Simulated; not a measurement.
# CH5SeSi radical: one molecule under many settings

How do the results and run time of CH5SeSi radical respond when the settings are drawn wide?

Program: an electronic-structure code, Gaussian basis. Level of theory: the settings change from run to run. These are calculated values, not measurements.

**1. The geometry**

The geometry comes from an earlier relaxation with PBE0-D4 in a triple-zeta def2 set; it is a stationary point, not always the lowest conformer.

SMILES `C[SiH][SeH]`, 8 atoms, charge 0, spin multiplicity 2.

Atoms are counted from 1 here; the program's logs count them from 0.

Bond lengths: C1–Si2 1.877 Å, C1–H4 1.093 Å, C1–H5 1.093 Å, C1–H6 1.092 Å, Si2–Se3 2.280 Å, Si2–H7 1.493 Å, Se3–H8 1.469 Å. Angles: Si2–C1–H4 109.9°, Si2–C1–H5 110.2°, Si2–C1–H6 111.0°, H4–C1–H5 108.8°, H4–C1–H6 108.3°, H5–C1–H6 108.6°, C1–Si2–Se3 113.0°, C1–Si2–H7 111.1°, Se3–Si2–H7 103.2°, Si2–Se3–H8 93.4°.

Coordinates:

```
C    -0.67170    0.85000   -0.21180
Si    0.99917   -0.00524   -0.22151
Se    0.92631   -2.11482    0.64026
H    -0.57150    1.86765   -0.59762
H    -1.06533    0.89682    0.80718
H    -1.38877    0.31494   -0.83703
H     1.96656    0.69554    0.67333
H    -0.10265   -2.56199   -0.30872
```

**2. revPBE0/STO-3G**

Options: D4 dispersion.

Input file in.yaml:

```yaml
crystal:
  periodic: [false, false, false]
  atoms:
    - {symbol: C, position_ang: [-0.671696, 0.850000, -0.211796]}
    - {symbol: Si, position_ang: [0.999174, -0.005239, -0.221510]}
    - {symbol: Se, position_ang: [0.926314, -2.114815, 0.640255]}
    - {symbol: H, position_ang: [-0.571500, 1.867649, -0.597616]}
    - {symbol: H, position_ang: [-1.065333, 0.896815, 0.807182]}
    - {symbol: H, position_ang: [-1.388770, 0.314937, -0.837030]}
    - {symbol: H, position_ang: [1.966560, 0.695544, 0.673331]}
    - {symbol: H, position_ang: [-0.102649, -2.561991, -0.308716]}
basis:
  gaussian: {orbitals: STO-3G}
magnetization: {spin_polarized: true, initial_magnetization: 1}
hamiltonian: {xc: {name: revPBE0}, dispersion: d4}
output: {forces: true}
```

Command:

```bash
$ dft run in.yaml --threads 4 --pin off --events-out ev --progress --plain --max-ram 10444MiB
```

The program printed, shortened:

```text
Functional definition: revPBE0
  name "revPBE0"
  cite "Zhang & Yang, Phys. Rev. Lett. 80, 890 (1998) doi:10.1103/PhysRevLett.80.890"
  cite "Adamo & Barone, J. Chem. Phys. 110, 6158 (1999) doi:10.1063/1.478522"
  cite "Perdew, Burke & Ernzerhof, Phys. Rev. Lett. 77, 3865 (1996) doi:10.1103/PhysRevLett.77.3865"
[...]
414 factors; integrals over basis functions are off by at most 2.9e-5 eV
[...]
mean field -73512.15783412 eV, -2701.5219720737 hartree, gradient 2.0e-5 eV, S^2 0.751215; 0 other end points of the search recorded, 0 dependent functions left out
[...]
reference -73512.15785462 eV, -2701.5219728270 hartree; 30, 29 occupied and 7, 8 virtual orbitals, 414 factors
Total energy: -73512.56702217 eV, -2701.5370094570 hartree
Atom 0 at    -0.671696     0.850000    -0.211796 Å, force     0.216697    -0.179859     0.232019 eV/Å
Atom 1 at     0.999174    -0.005239    -0.221510 Å, force     1.123211     0.013230     0.232212 eV/Å
Atom 2 at     0.926314    -2.114815     0.640255 Å, force    -0.309372     0.196708    -0.245247 eV/Å
Atom 3 at    -0.571500     1.867649    -0.597616 Å, force    -0.051357     0.130889    -0.003368 eV/Å
Atom 4 at    -1.065333     0.896815     0.807182 Å, force    -0.203722     0.115676     0.097295 eV/Å
Atom 5 at    -1.388770     0.314937    -0.837030 Å, force    -0.162220    -0.030999    -0.060433 eV/Å
Atom 6 at     1.966560     0.695544     0.673331 Å, force    -0.750973    -0.270065    -0.433031 eV/Å
Atom 7 at    -0.102649    -2.561991    -0.308716 Å, force     0.137736     0.024420     0.180552 eV/Å
Dipole moment:    -0.171627     0.254363    -0.320020 e Å
```

It took 0.55 s on 4 threads of Arm Neoverse V2, shared host.

Largest force 1.147 eV/Å, dipole 2.13 D, ⟨S²⟩ 0.751.

**3. PBE0-DH/def2-mTZVP**

Options: atoms shaken by 0.03 Å, a point charge of 0.50 e beside it.

Input file in.yaml:

```yaml
crystal:
  periodic: [false, false, false]
  atoms:
    - {symbol: C, position_ang: [-0.715040, 0.827266, -0.121504]}
    - {symbol: Si, position_ang: [0.969758, 0.005603, -0.245049]}
    - {symbol: Se, position_ang: [0.925518, -2.131081, 0.644394]}
    - {symbol: H, position_ang: [-0.579444, 1.902009, -0.621180]}
    - {symbol: H, position_ang: [-1.046084, 0.869205, 0.820926]}
    - {symbol: H, position_ang: [-1.393025, 0.303445, -0.829961]}
    - {symbol: H, position_ang: [1.996196, 0.664418, 0.683685]}
    - {symbol: H, position_ang: [-0.080680, -2.518203, -0.305824]}
basis:
  gaussian: {orbitals: def2-mTZVP, point_charges: [{charge: 0.50, position_ang: [6.745, 0.139, 0.848]}]}
magnetization: {spin_polarized: true, initial_magnetization: 1}
hamiltonian: {xc: {name: PBE0-DH}}
```

Launched as before.

The program printed, shortened:

```text
Functional definition: PBE0-DH
  name "PBE0-DH"
  cite "Brémond & Adamo, J. Chem. Phys. 135, 024106 (2011) doi:10.1063/1.3604569"
  cite "Perdew, Burke & Ernzerhof, Phys. Rev. Lett. 77, 3865 (1996) doi:10.1103/PhysRevLett.77.3865"
[...]
865 factors; integrals over basis functions are off by at most 1.1e-3 eV
[...]
mean field -74327.58052284 eV, -2731.4882031708 hartree, gradient 5.5e-6 eV, S^2 0.753236; 0 other end points of the search recorded, 0 dependent functions left out
15 core orbitals not correlated: weight in the atoms' cores, before any rotation towards them, 1.000 or more for the frozen orbitals, at most 0.000 for the correlated occupied ones
reference -74327.58054254 eV, -2731.4882038946 hartree; 15, 14 occupied and 62, 63 virtual orbitals, 865 factors
second order -14.41760767 eV of doubles, -0.00000000 eV of singles
Total energy: -74329.38274350 eV, -2731.5544335583 hartree
```

Wall time 1.4 s (4 threads of Arm Neoverse V2, shared host).

⟨S²⟩ 0.753.

**4. wB97X-V/def2-mTZVP**

Input file in.yaml:

```yaml
crystal:
  periodic: [false, false, false]
  atoms:
    - {symbol: C, position_ang: [-0.671696, 0.850000, -0.211796]}
    - {symbol: Si, position_ang: [0.999174, -0.005239, -0.221510]}
    - {symbol: Se, position_ang: [0.926314, -2.114815, 0.640255]}
    - {symbol: H, position_ang: [-0.571500, 1.867649, -0.597616]}
    - {symbol: H, position_ang: [-1.065333, 0.896815, 0.807182]}
    - {symbol: H, position_ang: [-1.388770, 0.314937, -0.837030]}
    - {symbol: H, position_ang: [1.966560, 0.695544, 0.673331]}
    - {symbol: H, position_ang: [-0.102649, -2.561991, -0.308716]}
basis:
  gaussian: {orbitals: def2-mTZVP}
magnetization: {spin_polarized: true, initial_magnetization: 1}
hamiltonian: {xc: {name: wB97X-V}}
```

Same command.

The program printed, shortened:

```text
Functional definition: wB97X-V
  name "wB97X-V"
  cite "Mardirossian & Head-Gordon, Phys. Chem. Chem. Phys. 16, 9904 (2014) doi:10.1039/C3CP54374A"
  cite "Becke, J. Chem. Phys. 107, 8554 (1997) doi:10.1063/1.475007"
  cite "Vydrov & Van Voorhis, J. Chem. Phys. 133, 244103 (2010) doi:10.1063/1.3521275"
[...]
      + integral(e_c_pw_opposite_spin*poly(b97_u_opposite, cos0, cos1)) + vv10(b, c)
865 factors; integrals over basis functions are off by at most 1.1e-3 eV
274 factors; integrals over basis functions are off by at most 6.4e-6 eV
[...]
mean field -74337.94214281 eV, -2731.8689856815 hartree, gradient 6.2e-5 eV, S^2 0.752594; 0 other end points of the search recorded, 0 dependent functions left out
reference -74337.94214137 eV, -2731.8689856285 hartree; 30, 29 occupied and 62, 63 virtual orbitals, 865 factors
Total energy: -74337.94214137 eV, -2731.8689856285 hartree
```

Run time: 4.2 s. Hardware: 4 threads of Arm Neoverse V2, shared host.

⟨S²⟩ 0.753.

**5. wB97M-V/def2-mTZVP**

This run has atoms shaken by 0.03 Å, density fitting with cc-pVTZ-jkfit.

Input file in.yaml:

```yaml
crystal:
  periodic: [false, false, false]
  atoms:
    - {symbol: C, position_ang: [-0.679568, 0.900735, -0.235398]}
    - {symbol: Si, position_ang: [0.970800, -0.012581, -0.231972]}
    - {symbol: Se, position_ang: [0.910195, -2.115348, 0.644808]}
    - {symbol: H, position_ang: [-0.557721, 1.848604, -0.661673]}
    - {symbol: H, position_ang: [-1.029342, 0.852929, 0.794747]}
    - {symbol: H, position_ang: [-1.360398, 0.314655, -0.797725]}
    - {symbol: H, position_ang: [1.978095, 0.697617, 0.682280]}
    - {symbol: H, position_ang: [-0.095569, -2.571084, -0.289969]}
basis:
  gaussian: {orbitals: def2-mTZVP, fitting: {mean_field: cc-pVTZ-jkfit}}
magnetization: {spin_polarized: true, initial_magnetization: 1}
hamiltonian: {xc: {name: wB97M-V}}
```

The command is unchanged.

The program printed, shortened:

```text
Functional definition: wB97M-V
  name "wB97M-V"
  cite "Mardirossian & Head-Gordon, J. Chem. Phys. 144, 214110 (2016) doi:10.1063/1.4952647"
  cite "Becke, J. Chem. Phys. 107, 8554 (1997) doi:10.1063/1.475007"
  cite "Vydrov & Van Voorhis, J. Chem. Phys. 133, 244103 (2010) doi:10.1063/1.3521275"
  # Of w^i u^j: cxij and so on, Table III.
[...]
  gx(w, u) = 1 - cx + cx01*u + cx10*w
  gss(w, u) = css00 + css04*u^4 + css10*w + css20*w^2 + css43*w^4*u^3
  gos(w, u) = cos00 + cos10*w + (cos20 + cos21*u)*w^2 + (cos60 + cos61*u)*w^6
[...]
      + integral(e_c_pw_mod_opposite_spin*gos(b97_w_opposite, b97_u_opposite)) + vv10(b, c)
557 factors; integrals over basis functions are off by at most 2.0e-1 eV
557 factors; integrals over basis functions are off by at most 1.2e-6 eV
[...]
mean field -74340.25975551 eV, -2731.9541563771 hartree, gradient 7.7e-5 eV, S^2 0.751788; 0 other end points of the search recorded, 0 dependent functions left out
reference -74340.25980036 eV, -2731.9541580253 hartree; 30, 29 occupied and 62, 63 virtual orbitals, 557 factors
Total energy: -74340.25980036 eV, -2731.9541580253 hartree
```

Run time: 3.7 s. Hardware: 4 threads of Arm Neoverse V2, shared host; peak memory 0.44 GiB.

⟨S²⟩ 0.752.

**6. r2SCAN50/cc-pVTZ**

This run has multiplicity 4, high accuracy.

Input file in.yaml:

```yaml
crystal:
  periodic: [false, false, false]
  atoms:
    - {symbol: C, position_ang: [-0.671696, 0.850000, -0.211796]}
    - {symbol: Si, position_ang: [0.999174, -0.005239, -0.221510]}
    - {symbol: Se, position_ang: [0.926314, -2.114815, 0.640255]}
    - {symbol: H, position_ang: [-0.571500, 1.867649, -0.597616]}
    - {symbol: H, position_ang: [-1.065333, 0.896815, 0.807182]}
    - {symbol: H, position_ang: [-1.388770, 0.314937, -0.837030]}
    - {symbol: H, position_ang: [1.966560, 0.695544, 0.673331]}
    - {symbol: H, position_ang: [-0.102649, -2.561991, -0.308716]}
basis:
  gaussian: {orbitals: cc-pVTZ}
magnetization: {spin_polarized: true, initial_magnetization: 3}
hamiltonian: {xc: {name: r2SCAN50}}
accuracy: high
```

The command is unchanged.

The program printed, shortened:

```text
Functional definition: r2SCAN50
  name "r2SCAN50"
  cite "Bursch, Neugebauer, Ehlert & Grimme, J. Chem. Phys. 156, 134105 (2022) doi:10.1063/5.0086040"
  cite "Furness, Kaplan, Ning, Perdew & Sun, J. Phys. Chem. Lett. 11, 8208 (2020) doi:10.1021/acs.jpclett.0c02405"
  cite "Furness, Kaplan, Ning, Perdew & Sun, J. Phys. Chem. Lett. 11, 9248 (2020) doi:10.1021/acs.jpclett.0c03077"
  parent r2scan
[...]
3072 factors; integrals over basis functions are off by at most 4.3e-9 eV
[...]
mean field -74339.92990991 eV, -2731.9420347750 hartree, gradient 7.9e-8 eV, S^2 3.763145; 2 other end points of the search recorded, 0 dependent functions left out
reference -74339.92991151 eV, -2731.9420348339 hartree; 31, 28 occupied and 146, 149 virtual orbitals, 3072 factors
Total energy: -74339.92991151 eV, -2731.9420348339 hartree
```

It took 33 s on 4 threads of Arm Neoverse V2, shared host; peak memory 1.3 GiB.

⟨S²⟩ 3.763.

**7. PBE0-DH/pcseg-2**

This run has a point charge of 2.00 e beside it.

Edit in.yaml of step 6 so:

```diff
@@ -12,5 +12,5 @@
 basis:
-  gaussian: {orbitals: cc-pVTZ}
-magnetization: {spin_polarized: true, initial_magnetization: 3}
-hamiltonian: {xc: {name: r2SCAN50}}
-accuracy: high
+  gaussian: {orbitals: pcseg-2, point_charges: [{charge: 2.00, position_ang: [5.933, -0.654, 0.391]}]}
+magnetization: {spin_polarized: true, initial_magnetization: 1}
+hamiltonian: {xc: {name: PBE0-DH}}
+output: {forces: true}
```

Same command.

The program printed, shortened:

```text
Functional definition: PBE0-DH
  name "PBE0-DH"
  cite "Brémond & Adamo, J. Chem. Phys. 135, 024106 (2011) doi:10.1063/1.3604569"
  cite "Perdew, Burke & Ernzerhof, Phys. Rev. Lett. 77, 3865 (1996) doi:10.1103/PhysRevLett.77.3865"
[...]
1080 factors; integrals over basis functions are off by at most 1.0e-3 eV
[...]
mean field -74330.01185106 eV, -2731.5775528348 hartree, gradient 2.0e-6 eV, S^2 0.754306; 0 other end points of the search recorded, 0 dependent functions left out
15 core orbitals not correlated: weight in the atoms' cores, before any rotation towards them, 1.000 or more for the frozen orbitals, at most 0.000 for the correlated occupied ones
reference -74330.01187354 eV, -2731.5775536609 hartree; 15, 14 occupied and 147, 148 virtual orbitals, 1080 factors
second order -16.83354259 eV of doubles, -0.00000000 eV of singles
[...]
Total energy: -74332.11606636 eV, -2731.6548813209 hartree
Atom 0 at    -0.671696     0.850000    -0.211796 Å, force     0.217056     0.041366    -0.102102 eV/Å
Atom 1 at     0.999174    -0.005239    -0.221510 Å, force    -0.648073     0.033103     0.028004 eV/Å
Atom 2 at     0.926314    -2.114815     0.640255 Å, force     0.066969     0.128743    -0.102528 eV/Å
Atom 3 at    -0.571500     1.867649    -0.597616 Å, force    -0.037638    -0.163632     0.049462 eV/Å
Atom 4 at    -1.065333     0.896815     0.807182 Å, force     0.125827    -0.045952    -0.137809 eV/Å
Atom 5 at    -1.388770     0.314937    -0.837030 Å, force     0.144659     0.064457     0.072767 eV/Å
Atom 6 at     1.966560     0.695544     0.673331 Å, force     0.249371    -0.021127     0.148082 eV/Å
Atom 7 at    -0.102649    -2.561991    -0.308716 Å, force     0.213045    -0.010262     0.075553 eV/Å
Dipole moment:    -0.896275     0.169907    -0.183135 e Å
```

Run time: 10 s. Hardware: 4 threads of Arm Neoverse V2, shared host; peak memory 0.91 GiB.

Largest force 0.650 eV/Å, dipole 4.47 D, ⟨S²⟩ 0.754.

**8. B97M-V/def2-SVP**

Set apart from the defaults: restricted open-shell orbitals, a grid of angular degree 47, high accuracy.

Edit in.yaml of step 7 so:

```diff
@@ -12,5 +12,5 @@
 basis:
-  gaussian: {orbitals: pcseg-2, point_charges: [{charge: 2.00, position_ang: [5.933, -0.654, 0.391]}]}
-magnetization: {spin_polarized: true, initial_magnetization: 1}
-hamiltonian: {xc: {name: PBE0-DH}}
-output: {forces: true}
+  gaussian: {orbitals: def2-SVP, final_grid: {core_spheres: 20, valence_spheres: 16, degree: 47}}
+magnetization: {spin_polarized: false, initial_magnetization: 1}
+hamiltonian: {xc: {name: B97M-V}}
+accuracy: high
```

The command is unchanged.

The program printed, shortened:

```text
Functional definition: B97M-V
  name "B97M-V"
  cite "Mardirossian & Head-Gordon, J. Chem. Phys. 142, 074111 (2015) doi:10.1063/1.4907719"
  cite "Becke, J. Chem. Phys. 107, 8554 (1997) doi:10.1063/1.475007"
  cite "Vydrov & Van Voorhis, J. Chem. Phys. 133, 244103 (2010) doi:10.1063/1.3521275"
  # Of w^i u^j: cxij and so on, Table III.
[...]
  gx(w, u) = cx00 + cx01*u + cx02*u^2 + (cx10 + cx11*u)*w
  gss(w, u) = css00 + css02*u^2 + css10*w + (css32*w^3 + css42*w^4)*u^2
  gos(w, u) = cos00 + cos01*u + cos03*u^3 + cos10*w + cos32*w^3*u^2
[...]
      + integral(e_c_pw_mod_opposite_spin*gos(b97_w_opposite, b97_u_opposite)) + vv10(b, c)
1881 factors; integrals over basis functions are off by at most 1.0e-8 eV
[...]
mean field -74320.25943704 eV, -2731.2191582300 hartree, gradient 3.5e-8 eV, S^2 0.750000; 0 other end points of the search recorded, 0 dependent functions left out
reference -74320.25944187 eV, -2731.2191584077 hartree; 30, 29 occupied and 59, 60 virtual orbitals, 1881 factors
Total energy: -74320.25944187 eV, -2731.2191584077 hartree
```

It took 11 s on 4 threads of Arm Neoverse V2, shared host.

**9. SPW92/def2-SVP**

This run has multiplicity 4, atoms shaken by 0.03 Å.

Input file in.yaml:

```yaml
crystal:
  periodic: [false, false, false]
  atoms:
    - {symbol: C, position_ang: [-0.623706, 0.788235, -0.266365]}
    - {symbol: Si, position_ang: [1.014562, -0.050536, -0.237167]}
    - {symbol: Se, position_ang: [0.893343, -2.147084, 0.661825]}
    - {symbol: H, position_ang: [-0.540102, 1.861771, -0.584802]}
    - {symbol: H, position_ang: [-1.036182, 0.840532, 0.865016]}
    - {symbol: H, position_ang: [-1.428634, 0.324288, -0.804920]}
    - {symbol: H, position_ang: [1.954198, 0.751092, 0.672652]}
    - {symbol: H, position_ang: [-0.177909, -2.573373, -0.316340]}
basis:
  gaussian: {orbitals: def2-SVP}
magnetization: {spin_polarized: true, initial_magnetization: 3}
hamiltonian: {xc: {name: SPW92}}
output: {forces: true}
```

Launched as before.

The program printed, shortened:

```text
Functional definition: SPW92
  name "SPW92"
  cite "Dirac, Proc. Camb. Phil. Soc. 26, 376 (1930) doi:10.1017/S0305004100016108"
  cite "Slater, Phys. Rev. 81, 385 (1951) doi:10.1103/PhysRev.81.385"
  cite "Perdew & Wang, Phys. Rev. B 45, 13244 (1992) doi:10.1103/PhysRevB.45.13244"
[...]
990 factors; their error is unknown
[...]
mean field -74192.72676329 eV, -2726.5324189146 hartree, gradient 2.7e-6 eV, S^2 3.752004; 8 other end points of the search recorded, 0 dependent functions left out
[...]
reference -74192.72679185 eV, -2726.5324199640 hartree; 31, 28 occupied and 58, 61 virtual orbitals, 990 factors
Total energy: -74192.72679185 eV, -2726.5324199640 hartree
Atom 0 at    -0.623706     0.788235    -0.266365 Å, force    -0.566104     1.227997     2.770014 eV/Å
Atom 1 at     1.014562    -0.050536    -0.237167 Å, force     0.667379     0.573613    -0.303973 eV/Å
Atom 2 at     0.893343    -2.147084     0.661825 Å, force     3.448372     0.628325     3.732769 eV/Å
Atom 3 at    -0.540102     1.861771    -0.584802 Å, force     0.092426    -0.335937     0.056763 eV/Å
Atom 4 at    -1.036182     0.840532     0.865016 Å, force     0.758985    -0.040712    -1.790622 eV/Å
Atom 5 at    -1.428634     0.324288    -0.804920 Å, force    -0.715459    -0.762232    -0.848285 eV/Å
Atom 6 at     1.954198     0.751092     0.672652 Å, force    -0.187311    -0.170630    -0.255566 eV/Å
Atom 7 at    -0.177909    -2.573373    -0.316340 Å, force    -3.498289    -1.120424    -3.361100 eV/Å
Dipole moment:     0.012377     0.452303     0.114166 e Å
```

It took 1.4 s on 4 threads of Arm Neoverse V2, shared host.

Largest force 5.121 eV/Å, dipole 2.24 D, ⟨S²⟩ 3.752.

**10. HSE06/def2-TZVP**

Options: D3(BJ) with three-body dispersion, high accuracy.

Input file in.yaml:

```yaml
crystal:
  periodic: [false, false, false]
  atoms:
    - {symbol: C, position_ang: [-0.671696, 0.850000, -0.211796]}
    - {symbol: Si, position_ang: [0.999174, -0.005239, -0.221510]}
    - {symbol: Se, position_ang: [0.926314, -2.114815, 0.640255]}
    - {symbol: H, position_ang: [-0.571500, 1.867649, -0.597616]}
    - {symbol: H, position_ang: [-1.065333, 0.896815, 0.807182]}
    - {symbol: H, position_ang: [-1.388770, 0.314937, -0.837030]}
    - {symbol: H, position_ang: [1.966560, 0.695544, 0.673331]}
    - {symbol: H, position_ang: [-0.102649, -2.561991, -0.308716]}
basis:
  gaussian: {orbitals: def2-TZVP}
magnetization: {spin_polarized: true, initial_magnetization: 1}
hamiltonian: {xc: {name: HSE06}, dispersion: d3bjatm}
accuracy: high
```

Same command.

The program printed, shortened:

```text
Functional definition: HSE06
  name "HSE06"
  cite "Heyd, Scuseria & Ernzerhof, J. Chem. Phys. 118, 8207 (2003) doi:10.1063/1.1564060"
  cite "Krukau, Vydrov, Izmaylov & Scuseria, J. Chem. Phys. 125, 224106 (2006) doi:10.1063/1.2404663"
  cite "Heyd & Scuseria, J. Chem. Phys. 120, 7274 (2004) doi:10.1063/1.1668634"
  cite "Ernzerhof & Perdew, J. Chem. Phys. 109, 3313 (1998) doi:10.1063/1.476928"
  cite "Perdew, Burke & Ernzerhof, Phys. Rev. Lett. 77, 3865 (1996) doi:10.1103/PhysRevLett.77.3865"
  parent pbe
[...]
  # The whole range is PBE's own exchange, as in plane waves. The composition of these papers is wPBEh.
[...]
2556 factors; integrals over basis functions are off by at most 5.1e-9 eV
108 factors; integrals over basis functions are off by at most 1.3e-9 eV
[...]
mean field -74333.60795657 eV, -2731.7097072747 hartree, gradient 4.3e-8 eV, S^2 0.753053; 0 other end points of the search recorded, 0 dependent functions left out
reference -74333.60796015 eV, -2731.7097074063 hartree; 30, 29 occupied and 116, 117 virtual orbitals, 2556 factors
Total energy: -74333.74172363 eV, -2731.7146231238 hartree
```

Run time: 6.5 s. Hardware: 4 threads of Arm Neoverse V2, shared host; peak memory 0.9 GiB.

⟨S²⟩ 0.753.

**11. The runs in one table**

```csv
level,charge,multiplicity,geometry,functions,energy (eV),time
revPBE0/STO-3G,0,2,relaxed,37,-73512.567,0.55 s
PBE0-DH/def2-mTZVP,0,2,"shaken, point charge",92,-74329.383,1.4 s
wB97X-V/def2-mTZVP,0,2,relaxed,92,-74337.942,4.2 s
wB97M-V/def2-mTZVP,0,2,shaken,92,-74340.260,3.7 s
r2SCAN50/cc-pVTZ,0,4,relaxed,177,-74339.930,33 s
PBE0-DH/pcseg-2,0,2,"relaxed, point charge",177,-74332.116,10 s
B97M-V/def2-SVP,0,2,relaxed,89,-74320.259,11 s
SPW92/def2-SVP,0,4,shaken,89,-74192.727,1.4 s
HSE06/def2-TZVP,0,2,relaxed,146,-74333.742,6.5 s
```

**12. What came out**

```
                                         quantity                   value
                                             runs                       9
                                         quickest  revPBE0/STO-3G, 0.55 s
                                          slowest  r2SCAN50/cc-pVTZ, 33 s
spread of total energies, same state and geometry                825.4 eV
```

Run time spans a factor of 59, from revPBE0/STO-3G to r2SCAN50/cc-pVTZ. The jobs differ in tasks and options as well as level. The totals spread over 825 eV; they can't be compared across methods or bases. At the PBE0-D4/def2-TZVP geometry and in the same state, runs without warnings or point charges leave forces up to 1.15 eV/Å (revPBE0/STO-3G).
